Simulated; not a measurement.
**VOs: convergence with k mesh**

Input of the first run (k mesh 3 × 3 × 3); the others differ in this setting and in those tied to it:

input.yaml

```yaml
crystal:
  lattice:
    - [3.01657359, 0.0, 0.0]
    - [0.0, 3.01657359, 0.0]
    - [0.0, 0.0, 3.01657359]
  atoms:
    - { symbol: Os, position: [0.5, 0.5, 0.5], spin: 1.0 }
    - { symbol: V, position: [0.0, 0.0, 0.0], spin: 2.0 }
hamiltonian:
  xc: r2scan
  pseudopotentials: { kind: paw }
magnetization:
  spin_polarized: true
kpoints:
  mp_grid: { grid: [3, 3, 3] }
scf:
  occupations: { method: cold, width: 0.1 }
output:
  forces: true
  stress: true
  eigenvalues: true
```

Potentials or basis: built-in PAW.

Run with:

```console
$ dft run input.yaml --threads 2 --pin off --max-ram 5632MiB --backend cpu --events-out ev --progress --plain --runs-dir out
```

The cell comes from a database or a generator and needn't be the stable form of this composition.

Hardware: 2 threads of Arm Neoverse V2, on a shared host.

| k mesh | energy less the tightest run, at zero smearing (meV/atom) | pressure (GPa) | absolute moment (μB) | SCF cycles | CPU time (s) | peak memory (GiB) |
| --- | --- | --- | --- | --- | --- | --- |
| 3 × 3 × 3 | -140.93 | -4.89 | 1.07 | 18 | 5.3 | 0.35 |
| 4 × 4 × 4 | 75.30 | -4.17 | 0.29 | 21 | 6.9 | 0.36 |
| 5 × 5 × 5 | -12.33 | -0.72 | 1.35 | 18 | 4.8 | 0.36 |
| 6 × 6 × 6 | 12.40 | -1.83 | 1.20 | 18 | 6.9 | 0.37 |
| 8 × 8 × 8 | -2.06 | -1.99 | 1.11 | 18 | 10 | 0.39 |
| 10 × 10 × 10 | -2.27 | -1.85 | 1.16 | 18 | 15 | 0.42 |
| 12 × 12 × 12 | -1.78 | -2.34 | 1.07 | 18 | 20 | 0.46 |
| 14 × 14 × 14 | 0.00 | -2.07 | 1.11 | 15 | 23 | 0.49 |

Not settled before the last step: the energy (to 1 meV/atom), the pressure (to 0.1 GPa), the absolute moment (to 0.02 μB). Meshes of other sizes hit other points, so gaps and Fermi surfaces needn't settle smoothly. The tightest run that finished is the yardstick and may itself not be fully converged.

Caveat, for the tightest run too: the magnetic or orbital state may not be the lowest; the PAW data sets come from PBE, with cores solved anew for the run's functional, which leaves a small shift of forces and pressure; the starting moments weren't kept. The run has no spin-orbit coupling, so splittings on Os are missing.
